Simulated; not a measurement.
**CsO2: response to uniaxial strain along a**

How does CsO2 answer uniaxial strain along a between -2 and +2 %? At each strain the lengths of b and c and the atoms relax, the angles are held, within the symmetry that is left.

Computed with an electronic-structure code (DFT PBEsol, scalar-relativistic, plane waves, PAW, unless a step's input says otherwise).

4 further runs of the same task are left out: 4 set aside as unsound or not needed.

## Step 1: The starting structure

It takes space group I4/mmm (No. 139, tetragonal). The conventional cell has a = 4.323 Å, b = 4.323 Å, c = 7.175 Å, α = 90.00°, β = 90.00°, γ = 90.00°. Cs (site symmetry 4/mmm) has 10 O at 2.92 to 3.13 Å in its first shell of neighbours. O (site symmetry 4mm) has 1 O at 1.33 Å in its first shell of neighbours.

Structure file:

```
Cs O
1.0
     4.32301    0.00000    0.00000
     0.00000    4.32301    0.00000
     0.00000    0.00000    7.17547
Cs O
2 4
Direct
  0.00000 0.00000 0.00000
  0.50000 0.50000 0.50000
  0.00000 0.00000 0.40753
  0.50000 0.50000 0.09247
  0.50000 0.50000 0.90753
  0.00000 0.00000 0.59247
```

## Step 2: Zero strain

input.yaml

```yaml
crystal:
  lattice:
    - [4.3230107945, 0.0, 0.0]
    - [0.0, 4.3230107945, 0.0]
    - [0.0, 0.0, 7.1754722491]
  atoms:
    - { symbol: Cs, position: [0.0, 0.0, 0.0] }
    - { symbol: Cs, position: [0.5, 0.5, 0.5] }
    - { symbol: O, position: [0.0, 0.0, 0.4075344071], spin: 0.34 }
    - { symbol: O, position: [0.5, 0.5, 0.0924655929], spin: 0.34 }
    - { symbol: O, position: [0.5, 0.5, 0.9075344071], spin: 0.34 }
    - { symbol: O, position: [0.0, 0.0, 0.5924655929], spin: 0.34 }
basis:
  ecutwfc: 420
kpoints:
  mp_grid: { grid: [8, 8, 6] }
hamiltonian:
  xc: pbesol
scf:
  occupations: { method: gaussian, width: 0.1 }
output:
  forces: true
  stress: true
  eigenvalues: true
  populations: true
magnetization:
  spin_polarized: true
```

Run with:

```console
> dft run input.yaml --threads 1 --pin off --max-ram 2560MiB --backend cpu --events-out ev --progress --plain --runs-dir out
```

What it wrote, cut to the lines that bear on the results:

```text
Warning: RAYON_NUM_THREADS=1 ignored (pool sized by the plan → 1); use --threads N
[...]
Pseudopotentials: kind: paw
Pseudopotential: Cs, paw, valence charge 9, recommended cutoff 420 eV (normal), Cs.paw
Pseudopotential: O, paw, valence charge 6, recommended cutoff 420 eV (normal), O.paw
Functional definition: PBEsol
[...]
Crystal: 6 atoms, lattice volume = 134.098 Å³
Basis set: ecut = 420 eV, 2583 PW (Γ), exchange–correlation on 60×60×96 points (8 copies of the dense FFT grid, shifted against one another)
Bands: 28, of which v1, the nominal top of the filled ones, is band 21 counted from 1 (20 counted from 0)
Symmetry: 32 space group operations
Space group: I4/mmm (ITA 139), of the structure as read, at distance tolerance 5.1e-5 Å
[...]
  atom   3  O      0.00000000     0.00000000    -0.00033316
  atom   4  O     -0.00000000    -0.00000000     0.00033316
  atom   5  O      0.00000000     0.00000000    -0.00033316
  atom   6  O     -0.00000000    -0.00000000     0.00033316
[...]
--- Stress (GPa, compression-positive) ---
        0.011896       0.000000       0.000000
       -0.000000       0.011896       0.000000
        0.000000       0.000000      -0.031491
  P = ⅓ Tr σ = -0.0026 GPa (-0.026 kbar)
--- Band table (eV; the first three rows and the last of 120) ---
[... band rows left out ...]
[...]
--- Löwdin populations: 6 sites ---
  site symbol       q [e]    m [muB]
     0     Cs      8.1307    -0.0034
     1     Cs      8.1307    -0.0034
     2      O      6.3526     0.5095
     3      O      6.3526     0.5095
     4      O      6.3526     0.5095
     5      O      6.3526     0.5095
  spilling = 0.007810 (of n_electrons = 42.000000)
```

Run time: 43 s. Hardware: 1 thread of Arm Neoverse V2, shared host; peak memory 0.57 GiB.

Site by site:

```csv
atom,moment in the atom's sphere (μB),Löwdin electrons
Cs1,0.00,8.13
Cs2,0.00,8.13
O3,0.31,6.35
O4,0.31,6.35
O5,0.31,6.35
O6,0.31,6.35
```

The Löwdin counts miss 0.33 of the 42 electrons, which the atomic orbitals do not span, so they are no charges.

The crystal is set up in a cell of 6 atoms whose axes suit the strains; its energy is the zero of the series.

## Step 3: The cell strained by -1.0 %

Changes to input.yaml since step 2:

```diff
@@ -2,5 +2,5 @@
   lattice:
-    - [4.3230107945, 0.0, 0.0]
-    - [0.0, 4.3230107945, 0.0]
-    - [0.0, 0.0, 7.1754722491]
+    - [4.2797806866, 0.0, 0.0]
+    - [0.0, 4.3338183215, 0.0]
+    - [0.0, 0.0, 7.1934109297]
   atoms:
@@ -25,3 +25,12 @@
   populations: true
+  write_density: true
+  write_potential: true
+  elf: true
+  volumetric_format: npy
 magnetization:
   spin_polarized: true
+relax:
+  adjacent_minimum: "off"
+  f_tol: 0.008
+  max_steps: 40
+  cell: { stress_tol: 0.015, fix: [a, angles] }
```

Run with:

```console
> dft run input.yaml --threads 1 --pin off --max-ram 2560MiB --backend cpu --events-out ev --progress --plain --runs-dir out
```

What it wrote:

```text
Warning: RAYON_NUM_THREADS=1 ignored (pool sized by the plan → 1); use --threads N
Engine: dft, aarch64-unknown-linux-gnu
[... 4 set-up lines as earlier in the session ...]
  exchange = pbesol_x
  correlation = pbesol_c
Crystal: 6 atoms, lattice volume = 133.422 Å³
Basis set: ecut = 420 eV, 2589 PW (Γ), exchange–correlation on 60×60×100 points (8 copies of the dense FFT grid, shifted against one another)
Bands: 28, of which v1, the nominal top of the filled ones, is band 21 counted from 1 (20 counted from 0)
Symmetry: 16 space group operations
Space group: Immm (ITA 71), of the structure as read, at distance tolerance 5.1e-5 Å
Magnetic group: BNS 71.533 (UNI 631), of the structure as read, at distance tolerance 5.1e-5 Å
k-points: 100 of 384
Non-local potential: Cs, projectors of the file, l = 0: 3, l = 1: 2, l = 2: 2, l = 3: 2
Non-local potential: O, projectors of the file, l = 0: 2, l = 1: 2, l = 2: 1
PAW form: soft (Blöchl's): semilocal exchange-correlation on the pseudo side does not see the compensation charge
PAW frozen core: Cs, regenerated for the run's functional, and the local potential with it (the file was generated under x = pbe(κ = 0.804, μ = 0.2195149727645171), c = pbe(β = 0.06672455060314922))
PAW frozen core: O, regenerated for the run's functional, and the local potential with it (the file was generated under x = pbe(κ = 0.804, μ = 0.2195149727645171), c = pbe(β = 0.06672455060314922))
PAW one-centre angular grid: Cs, 194 points (default); XC on 64 Gauss nodes
PAW one-centre angular grid: O, 110 points (default); XC on 64 Gauss nodes
Initial density: superposition of atomic densities (chi_scale 0.1, normalization cell, long waves kept (reshape's long-wave potential 0.00 eV rms))
Starting moments: Σ|m| = 1.36 μB on 4 of 6 sites
Initial wavefunctions: pseudopotential atomic-orbital guess
Functional: x = pbesol(κ = 0.804, μ = 0.12345679012345678), c = pbesol(β = 0.046)
SCF iter   1: F=—  HF=-13415.379309 eV  |F-HF|=—  |Δ(HF+E_count)|=         —  Δρ=5.46e-2 (↑5.23e-2 ↓5.46e-2)  dr2=1.77e1  dr2_m=1.86e-1  M=1.778 μB ∫|m|=1.797 μB  β_m=1.00  ethr=3.10e-3  ⟨swp⟩=7.3  Hψ=29344  notcnv=0
preconditioner: auto → Kerker (q_TF=auto, 2.250 Å⁻¹)  [metal: Δε(μ)=0.000 eV  Ē_g=10.704 eV  σ=0.100 eV  W_gap=0.00  n_scr=28 (ndim 8)  ℏωp=18.7 eV  f_vac=0.000  D(μ)=5.22/eV (n_scr^D=38)]
spin=Collinear: Kerker preconditioning applied to the charge; magnetization (m = ρ↑ − ρ↓) channel mixes plain (no charge-response kernel on spin).
SCF iter   2: F=—  HF=-13412.078588 eV  |F-HF|=—  |Δ(HF+E_count)|=    3.30e0  Δρ=3.04e-2 (↑2.72e-2 ↓3.04e-2)  dr2=5.45e0  dr2_m=4.32e-2  M=2.000 μB ∫|m|=2.057 μB  β_m=1.00  ethr=3.10e-3  ⟨swp⟩=3.0  Hψ=12718  notcnv=0  defer=379
SCF iter   3: F=—  HF=-13410.555506 eV  |F-HF|=—  |Δ(HF+E_count)|=    1.52e0  Δρ=1.47e-2 (↑1.47e-2 ↓1.28e-2)  dr2=9.23e-1  dr2_m=4.42e-3  M=2.000 μB ∫|m|=2.069 μB  β_m=1.00  ethr=3.10e-3  ⟨swp⟩=4.7  Hψ=12099  notcnv=0  defer=381
SCF iter   4: F=—  HF=-13410.222730 eV  |F-HF|=—  |Δ(HF+E_count)|=   3.33e-1  Δρ=7.16e-3 (↑7.16e-3 ↓6.05e-3)  dr2=1.60e-1  dr2_m=5.67e-4  M=2.000 μB ∫|m|=2.068 μB  β_m=1.00  ethr=2.20e-3  ⟨swp⟩=4.5  Hψ=13155  notcnv=0  defer=372
SCF iter   5: F=—  HF=-13410.207087 eV  |F-HF|=—  |Δ(HF+E_count)|=   1.56e-2  Δρ=2.94e-3 (↑2.94e-3 ↓2.90e-3)  dr2=4.14e-2  dr2_m=4.51e-5  M=2.000 μB ∫|m|=2.074 μB  β_m=0.30  ethr=3.82e-4  ⟨swp⟩=3.6  Hψ=11609  notcnv=0  defer=374
Mixer restart at iter 5: flushing history
spin-set hold released at iteration 5 (site moments contracting): the magnetisation degrees of freedom join the quasi-Newton model from the next iteration; the mixer history was flushed
SCF iter   6: F=—  HF=-13410.215303 eV  |F-HF|=—  |Δ(HF+E_count)|=   8.22e-3  Δρ=2.08e-3 (↑2.06e-3 ↓2.08e-3)  dr2=2.52e-2  dr2_m=5.20e-5  M=2.000 μB ∫|m|=2.076 μB  β_m=0.65  ethr=9.86e-5  ⟨swp⟩=1.3  Hψ=5407  notcnv=0  defer=372
SCF iter   7: F=—  HF=-13410.227455 eV  |F-HF|=—  |Δ(HF+E_count)|=   1.22e-2  Δρ=5.32e-4 (↑5.32e-4 ↓5.29e-4)  dr2=2.66e-3  dr2_m=2.33e-5  M=2.000 μB ∫|m|=2.082 μB  β_m=0.77  ethr=6.01e-5  ⟨swp⟩=2.9  Hψ=9722  notcnv=0  defer=372
SCF iter   8: F=—  HF=-13410.228667 eV  |F-HF|=—  |Δ(HF+E_count)|=   1.21e-3  Δρ=2.02e-4 (↑1.96e-4 ↓2.02e-4)  dr2=2.70e-4  dr2_m=2.20e-7  M=2.000 μB ∫|m|=2.083 μB  β_m=0.88  ethr=6.34e-6  ⟨swp⟩=2.0  Hψ=8560  notcnv=0  defer=372
SCF iter   9: F=—  HF=-13410.229032 eV  |F-HF|=—  |Δ(HF+E_count)|=   3.65e-4  Δρ=5.88e-5 (↑5.84e-5 ↓5.88e-5)  dr2=2.53e-5  dr2_m=1.36e-6  M=2.000 μB ∫|m|=2.082 μB  β_m=0.94  ethr=6.44e-7  ⟨swp⟩=2.0  Hψ=9136  notcnv=0  defer=372
SCF iter  10: F=—  HF=-13410.228899 eV  |F-HF|=—  |Δ(HF+E_count)|=   1.33e-4  Δρ=1.88e-5 (↑1.63e-5 ↓1.88e-5)  dr2=3.18e-6  dr2_m=4.59e-8  M=2.000 μB ∫|m|=2.082 μB  β_m=0.97  ethr=6.01e-8  ⟨swp⟩=2.0  Hψ=8829  notcnv=0  defer=373
SCF iter  11: F=—  HF=-13410.228904 eV  |F-HF|=—  |Δ(HF+E_count)|=   4.99e-6  Δρ=5.53e-6 (↑4.24e-6 ↓5.53e-6)  dr2=6.50e-8  dr2_m=1.84e-8  M=2.000 μB ∫|m|=2.081 μB  β_m=0.99  ethr=2.38e-10  ⟨swp⟩=16.3  Hψ=53290  notcnv=0
iter 12 did not close the SCF: its close was put off until two iterations running show no level that it waits for move by more than its bar (scf_convergence_deferred on its scf_iter line)
SCF iter  12: F=-13410.228904 eV  HF=-13410.228904 eV  |F-HF|=1.32e-9  |Δ(HF+E_count)|=   8.71e-8  Δρ=9.76e-7 (↑6.91e-7 ↓9.76e-7)  dr2=3.31e-9  dr2_m=3.63e-10  M=2.000 μB ∫|m|=2.081 μB  β_m=0.99  ethr=1.55e-10  ⟨swp⟩=8.0  Hψ=33948  notcnv=0
SCF iter  13: F=-13410.228904 eV  HF=-13410.228904 eV  |F-HF|=3.44e-10  |Δ(HF+E_count)|=   1.44e-9  Δρ=2.45e-7 (↑2.45e-7 ↓2.11e-7)  dr2=4.62e-10  dr2_m=1.63e-11  M=2.000 μB ∫|m|=2.081 μB  ethr=7.88e-12  ⟨swp⟩=4.4  Hψ=27627  notcnv=0
SCF 1 converged in 13 iterations: F = -13410.228904 eV  dr2 = 4.62e-10
relax step   1: F+E_penalty+E_count = -13410.22890434 eV  Δ(F+E_penalty+E_count) = +0.000e0 eV  max|allowed force component| = 1.299e-1 eV/Å  Δτ_max = 0.0000 Å  P = -0.032 GPa  Ω = 133.422 Å³  fix = [a, alpha, beta, gamma]  reactions: a +0.187 GPa  (13 SCF iters, dr2 threshold 1.00e-7 eV, accepted)
[... from here on, the SCF cycles and remarks between the steps are left out ...]
relax step   2: F+E_penalty+E_count = -13410.22832222 eV  Δ(F+E_penalty+E_count) = +5.821e-4 eV  max|allowed force component| = 5.647e-2 eV/Å  Δτ_max = 0.0010 Å  P = -0.040 GPa  Ω = 133.820 Å³  energy of the carried Pulay correction = -1.024e-3 eV  fix = [a, alpha, beta, gamma]  reactions: a +0.103 GPa  (5 SCF iters, dr2 threshold 6.00e-7 eV, accepted)
relax step   3: F+E_penalty+E_count = -13410.22868285 eV  Δ(F+E_penalty+E_count) = -3.606e-4 eV  max|allowed force component| = 1.185e-3 eV/Å  Δτ_max = 0.0002 Å  P = +0.035 GPa  Ω = 133.716 Å³  energy of the carried Pulay correction = -7.558e-4 eV  fix = [a, alpha, beta, gamma]  reactions: a +0.108 GPa  (5 SCF iters, dr2 threshold 1.99e-7 eV, accepted)
relax step   4: F+E_penalty+E_count = -13410.22971741 eV  Δ(F+E_penalty+E_count) = -1.035e-3 eV  max|allowed force component| = 1.263e-3 eV/Å  Δτ_max = 0.0000 Å  P = +0.047 GPa  Ω = 133.716 Å³  fix = [a, alpha, beta, gamma]  reactions: a +0.179 GPa  stress off target by 1.25e-1 GPa on what of the cell is left free  SCF on the basis re-selected at this cell (its energy is not comparable with the rows above)  (7 SCF iters)
relax step   5: F+E_penalty+E_count = -13410.22948933 eV  Δ(F+E_penalty+E_count) = +2.281e-4 eV  max|allowed force component| = 1.703e-3 eV/Å  Δτ_max = 0.0013 Å  P = +0.048 GPa  Ω = 133.746 Å³  energy of the carried Pulay correction = -4.320e-4 eV  fix = [a, alpha, beta, gamma]  reactions: a +0.131 GPa  (7 SCF iters, dr2 threshold 3.93e-8 eV, accepted)
relax step   6: F+E_penalty+E_count = -13410.22997091 eV  Δ(F+E_penalty+E_count) = -4.816e-4 eV  max|allowed force component| = 1.754e-3 eV/Å  Δτ_max = 0.0000 Å  P = +0.052 GPa  Ω = 133.746 Å³  fix = [a, alpha, beta, gamma]  reactions: a +0.131 GPa  stress off target by 2.61e-2 GPa on what of the cell is left free  SCF on the basis re-selected at this cell (its energy is not comparable with the rows above)  (8 SCF iters)
relax step   7: F+E_penalty+E_count = -13410.22975737 eV  Δ(F+E_penalty+E_count) = +2.135e-4 eV  max|allowed force component| = 1.589e-4 eV/Å  Δτ_max = 0.0001 Å  P = +0.040 GPa  Ω = 133.810 Å³  energy of the carried Pulay correction = -2.218e-4 eV  fix = [a, alpha, beta, gamma]  reactions: a +0.116 GPa  (6 SCF iters, dr2 threshold 1.70e-9 eV, accepted)
relax step   8: F+E_penalty+E_count = -13410.22996539 eV  Δ(F+E_penalty+E_count) = -2.080e-4 eV  max|allowed force component| = 1.644e-4 eV/Å  Δτ_max = 0.0000 Å  P = +0.041 GPa  Ω = 133.810 Å³  fix = [a, alpha, beta, gamma]  reactions: a +0.116 GPa  stress off target by 5.51e-3 GPa on what of the cell is left free  SCF on the basis re-selected at this cell (its energy is not comparable with the rows above)  (6 SCF iters)
basis re-selected at this cell: Δ(F+E_penalty+E_count) = -2.080e-4 eV, ΔP = +0.001 GPa vs the last step (what re-selecting the basis moved, of the pressure what is left beyond the Pulay correction that the steps carried, after the strain that the cell walked since its last selection, with what the two solves' SCF thresholds leave and, on support functions, any second-order correction that the steps lacked; it is no measure of the basis error at this ecutwfc). This SCF's stress stands 5.51e-3 GPa from its target on what of the cell is left free (relax.cell.stress_tol is 1.50e-2 GPa) and its largest allowed force component is 1.64e-4 eV/Å (relax.f_tol is 8.00e-3 eV/Å): within both
SCF converged after 6 iterations
Magnetization: 2.0000 μB (22.0000 up, 20.0000 down)
Absolute magnetization: 2.0826 μB (∫|ρ↑−ρ↓|, with the PAW one-centre terms)
Spin contamination: 0.0095 ħ² per cell (⟨S²⟩ above its minimum at these occupations)
Per-site moments (μB) at R_I (Å): [(-0.0019392503678741834, 1.2057248045571611), (-0.0019392503678741834, 1.2057248045571611), (0.3122172282974337, 0.5473521097955002), (0.3122172282974341, 0.5473521097955006), (0.3122172282974341, 0.5473521097955006), (0.3122172282974337, 0.5473521097955002)]
Free energy (F): -13410.229965 eV
Harris-Foulkes:  -13410.229965 eV  (|F-HF|=9.09e-12)
Internal energy: -13410.195896 eV  (E = F + TS)
E sigma→0 (E₀):  -13410.212931 eV
Entropy (-TS):   -0.034069 eV (-5.678 meV/atom)
Fermi energy:    4.972853 eV
--- Per-component energies (eV) ---
  E_band       = -196.144148
  E_kinetic    = 975.857715
  E_local      = -2324.650086  (includes V_loc(G=0)·N_el)
  E_nonlocal   = 257.711806
  E_hartree    = 849.828582
  E_xc         = -633.941864
  E_vxc        = -622.182108  (∫ρ·V_xc dr)
  E_paw        = -10573.279929  (= ΣΔE_a)
  E_vpaw       = -182.547888  (= ΣTr[D̂ρ^β])
  E_aug_tail   = 0.009246  (compensation charges beyond the density's cutoff)
  E_ewald      = -1962.160838
  E_core_change = 0.429472  (= ΣΔE_core)
  E_smearing   = -0.034069  (= −TS)
  E_closure    = -0.000000  (closes the sum)
  Σ components = -13410.229965   (vs F -13410.229965, Δ=0.00e0)
--- Forces (eV/Å), atoms counted from 1 ---
  atom   1  Cs    -0.00000000     0.00000000     0.00000000
  atom   2  Cs     0.00000000    -0.00000000     0.00000000
  atom   3  O      0.00000000     0.00000000    -0.00016441
  atom   4  O     -0.00000000     0.00000000     0.00016441
  atom   5  O      0.00000000     0.00000000    -0.00016441
  atom   6  O     -0.00000000     0.00000000     0.00016441
  max |Σ_I F_I| component: 4.34e-19 eV/Å
--- Stress (GPa, compression-positive) ---
        0.115583       0.000000       0.000000
        0.000000       0.005513       0.000000
        0.000000       0.000000       0.001139
  P = ⅓ Tr σ = 0.0407 GPa (0.407 kbar)
--- Band table (eV; the first three rows and the last of 200) ---
  k-point 0 ↑: bands = ["-19.1770", "-19.1172", "-15.8581", "-15.8519", "-9.9794", "-9.7302", "-3.2244", "-3.1585", "-2.8714", "-2.8132", "-2.6688", "-2.4944", "-2.2731", "-1.9915", "-0.6205", "-0.5664", "-0.4091", "-0.3553", "3.7185", "3.7299", "4.1902", "4.2125", "8.4129", "8.6461", "9.7277", "10.4150", "10.8309", "11.8784"]
[... 3 lines left out ...]
--- Relaxed structure (5 steps of the walk, 5 accepted, 3 SCFs on fresh bases) ---
  F+E_penalty+E_count = -13410.22996539 eV   max|allowed force component| = 1.644e-4 eV/Å   (the final SCF, on the basis selected at the relaxed cell)
  cell:  # Å, volume = 133.8100 Å³
    - [4.2797806866, -1.0542435770057916e-127, 3.1900980061858083e-112]
    - [-1.0675547332732794e-127, 4.358880786688618, -1.8566616270947597e-127]
    - [5.3618835975311565e-112, -3.0817466377952385e-127, 7.172852651902601]
  atoms:
    - { symbol: Cs, position: [2.002809929863624e-34, -4.050481046977477e-37, -1.1113793747425387e-162] }
    - { symbol: Cs, position: [0.5, 0.5, 0.5] }
    - { symbol: O, position: [-1.2278777535971876e-34, -6.046789562987806e-36, 0.40750442885419624] }
    - { symbol: O, position: [0.5, 0.5, 0.09249557114580387] }
    - { symbol: O, position: [0.5, 0.5, 0.9075044288541962] }
    - { symbol: O, position: [-7.497456445574864e-35, 5.0631013087218464e-36, 0.5924955711458039] }
--- Löwdin populations: 6 sites ---
  site symbol       q [e]    m [muB]
     0     Cs      8.1307    -0.0034
     1     Cs      8.1307    -0.0034
     2      O      6.3526     0.5095
     3      O      6.3526     0.5095
     4      O      6.3526     0.5095
     5      O      6.3526     0.5095
  spilling = 0.007816 (of n_electrons = 42.000000)
```

Wall time 6.4 min (1 thread of Arm Neoverse V2, shared host); peak memory 0.78 GiB.

Relaxation path:

```csv
step,E - E(step 1) (eV/cell),largest force component (eV/Å),pressure (GPa),volume (Å³)
1,0.0000,0.1299,-0.03,133.42
2,0.0006,0.0565,-0.04,133.82
3,0.0002,0.0012,0.03,133.72
4,-0.0008,0.0013,0.05,133.72
5,-0.0006,0.0017,0.05,133.75
6,-0.0011,0.0018,0.05,133.75
7,-0.0009,0.0002,0.04,133.81
8,-0.0011,0.0002,0.04,133.81
```

Step 1 is the start. Steps 4, 6, 8 each repeat the geometry before them on a plane-wave basis chosen anew, so the energy can jump there without any move.

|  | before | after | change |
| --- | --- | --- | --- |
| a (Å) | 4.280 | 4.280 | 0.0 % |
| b (Å) | 4.334 | 4.359 | +0.6 % |
| c (Å) | 7.193 | 7.173 | -0.3 % |
| volume (Å³/atom) | 22.24 | 22.30 | +0.3 % |
| shortest distance (Å) | 1.330 | 1.327 | -0.3 % |
| space group (0.01 Å) | Immm | Immm | same |

Forces and stress were held to the start's 16 operations: a distortion of lower symmetry was not tested.

By site:

```csv
atom,moment in the atom's sphere (μB),Löwdin electrons
Cs1,0.00,8.13
Cs2,0.00,8.13
O3,0.31,6.35
O4,0.31,6.35
O5,0.31,6.35
O6,0.31,6.35
```

The Löwdin counts miss 0.33 of the 42 electrons, which the atomic orbitals do not span, so they are no charges.

Density in a lattice plane of the grid's cell (edges 4.28 and 7.17 Å, at 0.000 of the third edge), which holds Cs and O.

Values in e/Å³, 12 rows by 8 columns:
```
 1.09  1.07  0.36  0.05  0.01  0.05  0.36  1.07
 0.39  0.25  0.08  0.02  0.01  0.02  0.08  0.25
 0.13  0.09  0.03  0.01  0.01  0.01  0.03  0.09
 2.30  0.85  0.12  0.02  0.01  0.02  0.12  0.85
 7.22  2.66  0.21  0.03  0.01  0.03  0.21  2.66
 2.64  0.93  0.13  0.03  0.02  0.03  0.13  0.93
 7.22  2.66  0.21  0.03  0.01  0.03  0.21  2.66
 2.30  0.85  0.12  0.02  0.01  0.02  0.12  0.85
 0.13  0.09  0.03  0.01  0.01  0.01  0.03  0.09
 0.39  0.25  0.08  0.02  0.01  0.02  0.08  0.25
 1.09  1.07  0.36  0.05  0.01  0.05  0.36  1.07
-0.06  0.96  0.61  0.08  0.02  0.08  0.61  0.96
```
Columns run along the first of these edges and rows up along the second, over one cell in 8 and 12 even steps from the bottom left corner. Atoms in the plane (fractional): Cs at (0.00, 0.00), O at (1.00, 0.41), O at (1.00, 0.59).

ELF in the same plane.

Values, 12 rows by 8 columns:
```
0.69 0.87 0.82 0.20 0.00 0.20 0.82 0.87
0.77 0.68 0.32 0.03 0.01 0.03 0.32 0.68
0.08 0.06 0.03 0.01 0.00 0.01 0.03 0.06
0.77 0.82 0.53 0.04 0.01 0.04 0.53 0.82
0.23 0.83 0.55 0.03 0.00 0.03 0.55 0.83
0.75 0.41 0.10 0.01 0.00 0.01 0.10 0.41
0.23 0.83 0.55 0.03 0.00 0.03 0.55 0.83
0.77 0.82 0.53 0.04 0.01 0.04 0.53 0.82
0.08 0.06 0.03 0.01 0.00 0.01 0.03 0.06
0.77 0.68 0.32 0.03 0.01 0.03 0.32 0.68
0.69 0.87 0.82 0.20 0.00 0.20 0.82 0.87
0.04 0.55 0.88 0.34 0.01 0.34 0.88 0.55
```
Columns run along the first of these edges and rows up along the second, over one cell in 8 and 12 even steps from the bottom left corner. Atoms in the plane (fractional): Cs at (0.00, 0.00), O at (1.00, 0.41), O at (1.00, 0.59).

Both are smooth fields of the valence electrons: close to the nuclei they are not physical.

Spin density (up less down) in a lattice plane of the grid's cell (edges 4.28 and 7.17 Å, at 0.000 of the third edge), which holds Cs and O.

Ten even steps from '0' (-0.01 e/Å³) to '9' (0.66 e/Å³):
```
00000000000000
00000000000000
00000000000000
00000000000000
00000000000000
00000000000000
02100000000012
89300000000039
13100000000013
00000000000000
13100000000013
89300000000039
02100000000012
00000000000000
00000000000000
00000000000000
00000000000000
00000000000000
00000000000000
00000000000000
```
Columns run along the first of these edges and rows up along the second, over one cell in 14 and 20 even steps from the bottom left corner. Atoms in the plane (fractional): Cs at (0.00, 0.00), O at (1.00, 0.41), O at (1.00, 0.59).

The highest ELF values outside the cores: 0.89 beside O, off the lines to its neighbours, 0.6 Å from O; 0.75 on the O–O line, 0.7 Å from O.

The free axes start from a guess of their response, and the strained ones are held. Atoms start from the nearest strain of the same sign that is done.

(Continued in part 2 of 4.)
